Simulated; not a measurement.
# CH6AlFSi: one molecule under many settings, part 2 of 2

Gaussian basis; the settings change from run to run.

## Step 6: CAM-B3LYP/def2-mTZVP

This run has D3(BJ) dispersion.

The input, in.yaml:

```yaml
crystal:
  periodic: [false, false, false]
  atoms:
    - {symbol: F, position_ang: [-1.134892, 0.207037, 2.647800]}
    - {symbol: Al, position_ang: [-1.417368, 0.304912, 1.023056]}
    - {symbol: C, position_ang: [0.066272, 0.764015, -0.131133]}
    - {symbol: Si, position_ang: [1.056446, -0.697845, -0.742725]}
    - {symbol: H, position_ang: [-2.888539, 0.006441, 0.540259]}
    - {symbol: H, position_ang: [-0.322877, 1.297649, -1.006316]}
    - {symbol: H, position_ang: [0.746252, 1.437155, 0.402681]}
    - {symbol: H, position_ang: [0.163580, -1.662234, -1.445376]}
    - {symbol: H, position_ang: [1.681732, -1.412163, 0.403279]}
    - {symbol: H, position_ang: [2.132494, -0.296167, -1.688624]}
basis:
  gaussian: {orbitals: def2-mTZVP}
hamiltonian: {xc: {name: CAM-B3LYP}, dispersion: d3bj}
```

Launch:

```sh
$ dft run in.yaml --threads 2 --pin off --events-out ev --progress --plain --max-ram 4352MiB
```

The log of the run, cut to the lines that bear on the results:

```text
Functional definition: CAM-B3LYP
  name "CAM-B3LYP"
  cite "Yanai, Tew & Handy, Chem. Phys. Lett. 393, 51 (2004) doi:10.1016/j.cplett.2004.06.011"
  cite "Iikura, Tsuneda, Yanai & Hirao, J. Chem. Phys. 115, 3540 (2001) doi:10.1063/1.1383587"
  cite "Becke, Phys. Rev. A 38, 3098 (1988) doi:10.1103/PhysRevA.38.3098"
  cite "Lee, Yang & Parr, Phys. Rev. B 37, 785 (1988) doi:10.1103/PhysRevB.37.785"
  cite "Vosko, Wilk & Nusair, Can. J. Phys. 58, 1200 (1980) doi:10.1139/p80-159"
[...]
  # Exact exchange under (alpha + beta erf(omega r))/r, Becke's under what is left of 1/r.
[...]
1062 factors; their error is unknown
301 factors; integrals over basis functions are off by at most 1.1e-5 eV
[...]
mean field -18328.82605658 eV, -673.5719338546 hartree, gradient 6.6e-5 eV, S^2 0.000000; 0 other end points of the search recorded, 0 dependent functions left out
reference -18328.82619823 eV, -673.5719390602 hartree; 24, 24 occupied and 76, 76 virtual orbitals, 1062 factors
Total energy: -18328.99138033 eV, -673.5780093906 hartree
```

Run time: 1.8 s. Hardware: 2 threads of Arm Neoverse V1, shared host.

## Step 7: PBE-QIDH/def2-TZVPD

in.yaml: that of step 6 with these lines changed.

```diff
@@ -14,3 +14,4 @@
 basis:
-  gaussian: {orbitals: def2-mTZVP}
-hamiltonian: {xc: {name: CAM-B3LYP}, dispersion: d3bj}
+  gaussian: {orbitals: def2-TZVPD}
+hamiltonian: {xc: {name: PBE-QIDH}}
+output: {forces: true}
```

The command is unchanged.

The log of the run, cut to the lines that bear on the results:

```text
Functional definition: PBE-QIDH
  name "PBE-QIDH"
  cite "Brémond, Sancho-García, Pérez-Jiménez & Adamo, J. Chem. Phys. 141, 031101 (2014) doi:10.1063/1.4890314"
  cite "Perdew, Burke & Ernzerhof, Phys. Rev. Lett. 77, 3865 (1996) doi:10.1103/PhysRevLett.77.3865"
[...]
1474 factors; integrals over basis functions are off by at most 1.0e-3 eV
[...]
mean field -18308.44161303 eV, -672.8228193715 hartree, gradient 6.8e-6 eV, S^2 0.000000; 0 other end points of the search recorded, 0 dependent functions left out
12 core orbitals not correlated: weight in the atoms' cores, before any rotation towards them, 1.000 or more for the frozen orbitals, at most 0.000 for the correlated occupied ones
reference -18308.44163076 eV, -672.8228200229 hartree; 12, 12 occupied and 193, 193 virtual orbitals, 1474 factors
second order -19.02645778 eV of doubles, -0.00000000 eV of singles
[...]
Atom 0 at    -1.134892     0.207037     2.647800 Å, force    -0.025372     0.011011    -0.164073 eV/Å
Atom 1 at    -1.417368     0.304912     1.023056 Å, force    -0.029129    -0.006366     0.107514 eV/Å
Atom 2 at     0.066272     0.764015    -0.131133 Å, force     0.028623    -0.002013    -0.023959 eV/Å
Atom 3 at     1.056446    -0.697845    -0.742725 Å, force     0.044515    -0.020425    -0.032298 eV/Å
Atom 4 at    -2.888539     0.006441     0.540259 Å, force     0.096090     0.021152     0.025734 eV/Å
Atom 5 at    -0.322877     1.297649    -1.006316 Å, force     0.045824    -0.054147     0.089961 eV/Å
Atom 6 at     0.746252     1.437155     0.402681 Å, force    -0.069832    -0.068339    -0.060693 eV/Å
Atom 7 at     0.163580    -1.662234    -1.445376 Å, force     0.071788     0.087842     0.063704 eV/Å
Atom 8 at     1.681732    -1.412163     0.403279 Å, force    -0.059133     0.066778    -0.096592 eV/Å
Atom 9 at     2.132494    -0.296167    -1.688624 Å, force    -0.103375    -0.035492     0.090703 eV/Å
Dipole moment:     0.003974     0.211815    -0.320385 e Å
```

Wall time 21 s (2 threads of Arm Neoverse V1, shared host); peak memory 0.73 GiB.

Largest force 0.166 eV/Å, dipole 1.84 D.

## Step 8: revPBE0/ANO-RCC-VTZP

This run has atoms shaken by 0.08 Å, a point charge of 2.00 e beside it, D3(BJ) dispersion, the search for lower states set to full.

The input, in.yaml:

```yaml
crystal:
  periodic: [false, false, false]
  atoms:
    - {symbol: F, position_ang: [-1.156783, 0.188840, 2.684234]}
    - {symbol: Al, position_ang: [-1.554071, 0.324019, 0.948355]}
    - {symbol: C, position_ang: [0.086779, 0.867631, -0.177908]}
    - {symbol: Si, position_ang: [1.103153, -0.668450, -0.882900]}
    - {symbol: H, position_ang: [-2.980579, -0.061956, 0.595110]}
    - {symbol: H, position_ang: [-0.341887, 1.363576, -0.865194]}
    - {symbol: H, position_ang: [0.751809, 1.456281, 0.509063]}
    - {symbol: H, position_ang: [0.148247, -1.456176, -1.456220]}
    - {symbol: H, position_ang: [1.794477, -1.446647, 0.422319]}
    - {symbol: H, position_ang: [2.158812, -0.351084, -1.693997]}
basis:
  gaussian: {orbitals: ANO-RCC-VTZP, point_charges: [{charge: 2.00, position_ang: [6.756, 0.613, 0.501]}]}
hamiltonian: {xc: {name: revPBE0}, dispersion: d3bj}
scf: {lower_state_search: full}
output: {forces: true}
```

Same command.

The log of the run, cut to the lines that bear on the results:

```text
Functional definition: revPBE0
  name "revPBE0"
  cite "Zhang & Yang, Phys. Rev. Lett. 80, 890 (1998) doi:10.1103/PhysRevLett.80.890"
  cite "Adamo & Barone, J. Chem. Phys. 110, 6158 (1999) doi:10.1063/1.478522"
  cite "Perdew, Burke & Ernzerhof, Phys. Rev. Lett. 77, 3865 (1996) doi:10.1103/PhysRevLett.77.3865"
[...]
1544 factors; their error is unknown
[...]
mean field -18356.23078483 eV, -674.5790390425 hartree, gradient 6.7e-5 eV, S^2 0.000000; 0 other end points of the search recorded, 0 dependent functions left out
[...]
reference -18356.23085077 eV, -674.5790414655 hartree; 24, 24 occupied and 188, 188 virtual orbitals, 1544 factors
Total energy: -18356.63047003 eV, -674.5937272026 hartree
Relativity: scalar
Atom 0 at    -1.156783     0.188840     2.684234 Å, force    -0.415497     0.252341    -2.353826 eV/Å
Atom 1 at    -1.554071     0.324019     0.948355 Å, force     2.246495    -0.085502     2.391412 eV/Å
Atom 2 at     0.086779     0.867631    -0.177908 Å, force     3.367926    -4.985864     6.058458 eV/Å
Atom 3 at     1.103153    -0.668450    -0.882900 Å, force    -0.920005     1.380925     5.259252 eV/Å
Atom 4 at    -2.980579    -0.061956     0.595110 Å, force    -0.642275    -0.069246    -0.404072 eV/Å
Atom 5 at    -0.341887     1.363576    -0.865194 Å, force    -2.654495     4.093258    -5.467581 eV/Å
Atom 6 at     0.751809     1.456281     0.509063 Å, force    -0.721756    -0.210130    -0.722566 eV/Å
Atom 7 at     0.148247    -1.456176    -1.456220 Å, force    -1.546777    -1.921768    -1.398242 eV/Å
Atom 8 at     1.794477    -1.446647     0.422319 Å, force    -0.759864     0.894655    -1.578457 eV/Å
Atom 9 at     2.158812    -0.351084    -1.693997 Å, force     2.148340     0.698501    -1.793937 eV/Å
Dipole moment:    -0.574681     0.192569    -0.598148 e Å
```

Run time: 14 s. Hardware: 2 threads of Arm Neoverse V1, shared host; peak memory 0.74 GiB.

Largest force 8.539 eV/Å, dipole 4.09 D.

## Step 9: B3LYP/STO-3G

The input, in.yaml:

```yaml
crystal:
  periodic: [false, false, false]
  atoms:
    - {symbol: F, position_ang: [-1.134892, 0.207037, 2.647800]}
    - {symbol: Al, position_ang: [-1.417368, 0.304912, 1.023056]}
    - {symbol: C, position_ang: [0.066272, 0.764015, -0.131133]}
    - {symbol: Si, position_ang: [1.056446, -0.697845, -0.742725]}
    - {symbol: H, position_ang: [-2.888539, 0.006441, 0.540259]}
    - {symbol: H, position_ang: [-0.322877, 1.297649, -1.006316]}
    - {symbol: H, position_ang: [0.746252, 1.437155, 0.402681]}
    - {symbol: H, position_ang: [0.163580, -1.662234, -1.445376]}
    - {symbol: H, position_ang: [1.681732, -1.412163, 0.403279]}
    - {symbol: H, position_ang: [2.132494, -0.296167, -1.688624]}
basis:
  gaussian: {orbitals: STO-3G}
hamiltonian: {xc: {name: B3LYP}}
```

Same command.

The log of the run, cut to the lines that bear on the results:

```text
Functional definition: B3LYP
  name "B3LYP"
  cite "Stephens, Devlin, Chabalowski & Frisch, J. Phys. Chem. 98, 11623 (1994) doi:10.1021/j100096a001"
  cite "Becke, Phys. Rev. A 38, 3098 (1988) doi:10.1103/PhysRevA.38.3098"
  cite "Lee, Yang & Parr, Phys. Rev. B 37, 785 (1988) doi:10.1103/PhysRevB.37.785"
  cite "Vosko, Wilk & Nusair, Can. J. Phys. 58, 1200 (1980) doi:10.1139/p80-159"
[...]
410 factors; integrals over basis functions are off by at most 6.5e-5 eV
[...]
mean field -18104.71644942 eV, -665.3360576984 hartree, gradient 1.0e-5 eV, S^2 0.000000; 0 other end points of the search recorded, 0 dependent functions left out
reference -18104.71663144 eV, -665.3360643878 hartree; 24, 24 occupied and 10, 10 virtual orbitals, 410 factors
Total energy: -18104.71663144 eV, -665.3360643878 hartree
```

Run time: 0.65 s. Hardware: 2 threads of Arm Neoverse V1, shared host.

## Step 10: B2GP-PLYP/def2-mTZVPP

in.yaml: that of step 9 with these lines changed.

```diff
@@ -14,3 +14,4 @@
 basis:
-  gaussian: {orbitals: STO-3G}
-hamiltonian: {xc: {name: B3LYP}}
+  gaussian: {orbitals: def2-mTZVPP}
+hamiltonian: {xc: {name: B2GP-PLYP}}
+output: {forces: true}
```

Same command.

The log of the run, cut to the lines that bear on the results:

```text
Functional definition: B2GP-PLYP
  name "B2GP-PLYP"
  cite "Karton, Tarnopolsky, Lamère, Schatz & Martin, J. Phys. Chem. A 112, 12868 (2008) doi:10.1021/jp801805p"
  cite "Becke, Phys. Rev. A 38, 3098 (1988) doi:10.1103/PhysRevA.38.3098"
  cite "Lee, Yang & Parr, Phys. Rev. B 37, 785 (1988) doi:10.1103/PhysRevB.37.785"
[...]
1123 factors; integrals over basis functions are off by at most 1.5e-3 eV
[...]
mean field -18311.15730809 eV, -672.9226193240 hartree, gradient 3.1e-6 eV, S^2 0.000000; 0 other end points of the search recorded, 0 dependent functions left out
12 core orbitals not correlated: weight in the atoms' cores, before any rotation towards them, 1.000 or more for the frozen orbitals, at most 0.000 for the correlated occupied ones
reference -18311.15744531 eV, -672.9226243667 hartree; 12, 12 occupied and 98, 98 virtual orbitals, 1123 factors
[...]
Atom 0 at    -1.134892     0.207037     2.647800 Å, force     0.055111    -0.024416     0.330824 eV/Å
Atom 1 at    -1.417368     0.304912     1.023056 Å, force    -0.285066    -0.010092    -0.314727 eV/Å
Atom 2 at     0.066272     0.764015    -0.131133 Å, force     0.011518     0.155776    -0.040687 eV/Å
Atom 3 at     1.056446    -0.697845    -0.742725 Å, force     0.187114    -0.231037    -0.113757 eV/Å
Atom 4 at    -2.888539     0.006441     0.540259 Å, force     0.153407     0.029599     0.051598 eV/Å
Atom 5 at    -0.322877     1.297649    -1.006316 Å, force     0.066956    -0.039545     0.087524 eV/Å
Atom 6 at     0.746252     1.437155     0.402681 Å, force    -0.067923    -0.061759    -0.075414 eV/Å
Atom 7 at     0.163580    -1.662234    -1.445376 Å, force     0.136344     0.143459     0.105389 eV/Å
Atom 8 at     1.681732    -1.412163     0.403279 Å, force    -0.092988     0.105629    -0.175854 eV/Å
Atom 9 at     2.132494    -0.296167    -1.688624 Å, force    -0.164473    -0.067614     0.145104 eV/Å
Dipole moment:    -0.004553     0.195821    -0.318540 e Å
```

Wall time 7.5 s (2 threads of Arm Neoverse V1, shared host); peak memory 0.31 GiB.

Largest force 0.425 eV/Å, dipole 1.80 D.

## Step 11: All runs side by side

| level | charge | multiplicity | geometry | functions | energy (eV) | time |
| --- | --- | --- | --- | --- | --- | --- |
| CCSD(T)/STO-3G | 1 | 2 | scaled | 34 | -18053.149 | 9 s |
| r2SCAN0/def2-SVPD | 0 | 1 | shaken | 139 | -18345.030 | 4.8 s |
| PBEsol/6-31++G** | 0 | 1 | scaled | 120 | -18267.342 | 2.4 s |
| PBEsol/x2c-TZVPPall | 0 | 1 | relaxed | 230 | -18308.305 | 3.8 s |
| CAM-B3LYP/def2-mTZVP | 0 | 1 | relaxed | 100 | -18328.991 | 1.8 s |
| PBE-QIDH/def2-TZVPD | 0 | 1 | relaxed | 217 | -18314.784 | 21 s |
| revPBE0/ANO-RCC-VTZP | 0 | 1 | shaken, point charge | 212 | -18356.630 | 14 s |
| B3LYP/STO-3G | 0 | 1 | relaxed | 34 | -18104.717 | 0.65 s |
| B2GP-PLYP/def2-mTZVPP | 0 | 1 | relaxed | 122 | -18317.197 | 7.5 s |

## Step 12: What came out

What follows sums up all 2 parts.

```
                                         quantity                      value
                                             runs                          9
                                         quickest       B3LYP/STO-3G, 0.65 s
                                          slowest  PBE-QIDH/def2-TZVPD, 21 s
spread of total energies, same state and geometry                   224.3 eV
                  dipole, same state and geometry             1.76 to 1.84 D
```

What this shows: Run time spans a factor of 32, from B3LYP/STO-3G to PBE-QIDH/def2-TZVPD. The jobs differ in tasks and options as well as level. Total energies at one charge and spin differ by 224 eV between levels, so only differences within one level mean anything. Some of these runs are scalar-relativistic and others not, which shifts the totals of all-electron atoms past neon by eV; core potentials, where a basis has them, take the core out of the total altogether. At the PBE0-D4/def2-TZVP geometry and in the same state, runs without warnings or point charges leave forces up to 0.42 eV/Å (B2GP-PLYP/def2-mTZVPP), against 4.1 eV/Å where the atoms were moved. At that geometry and state the dipole changes by 5 % between the lowest and highest value.
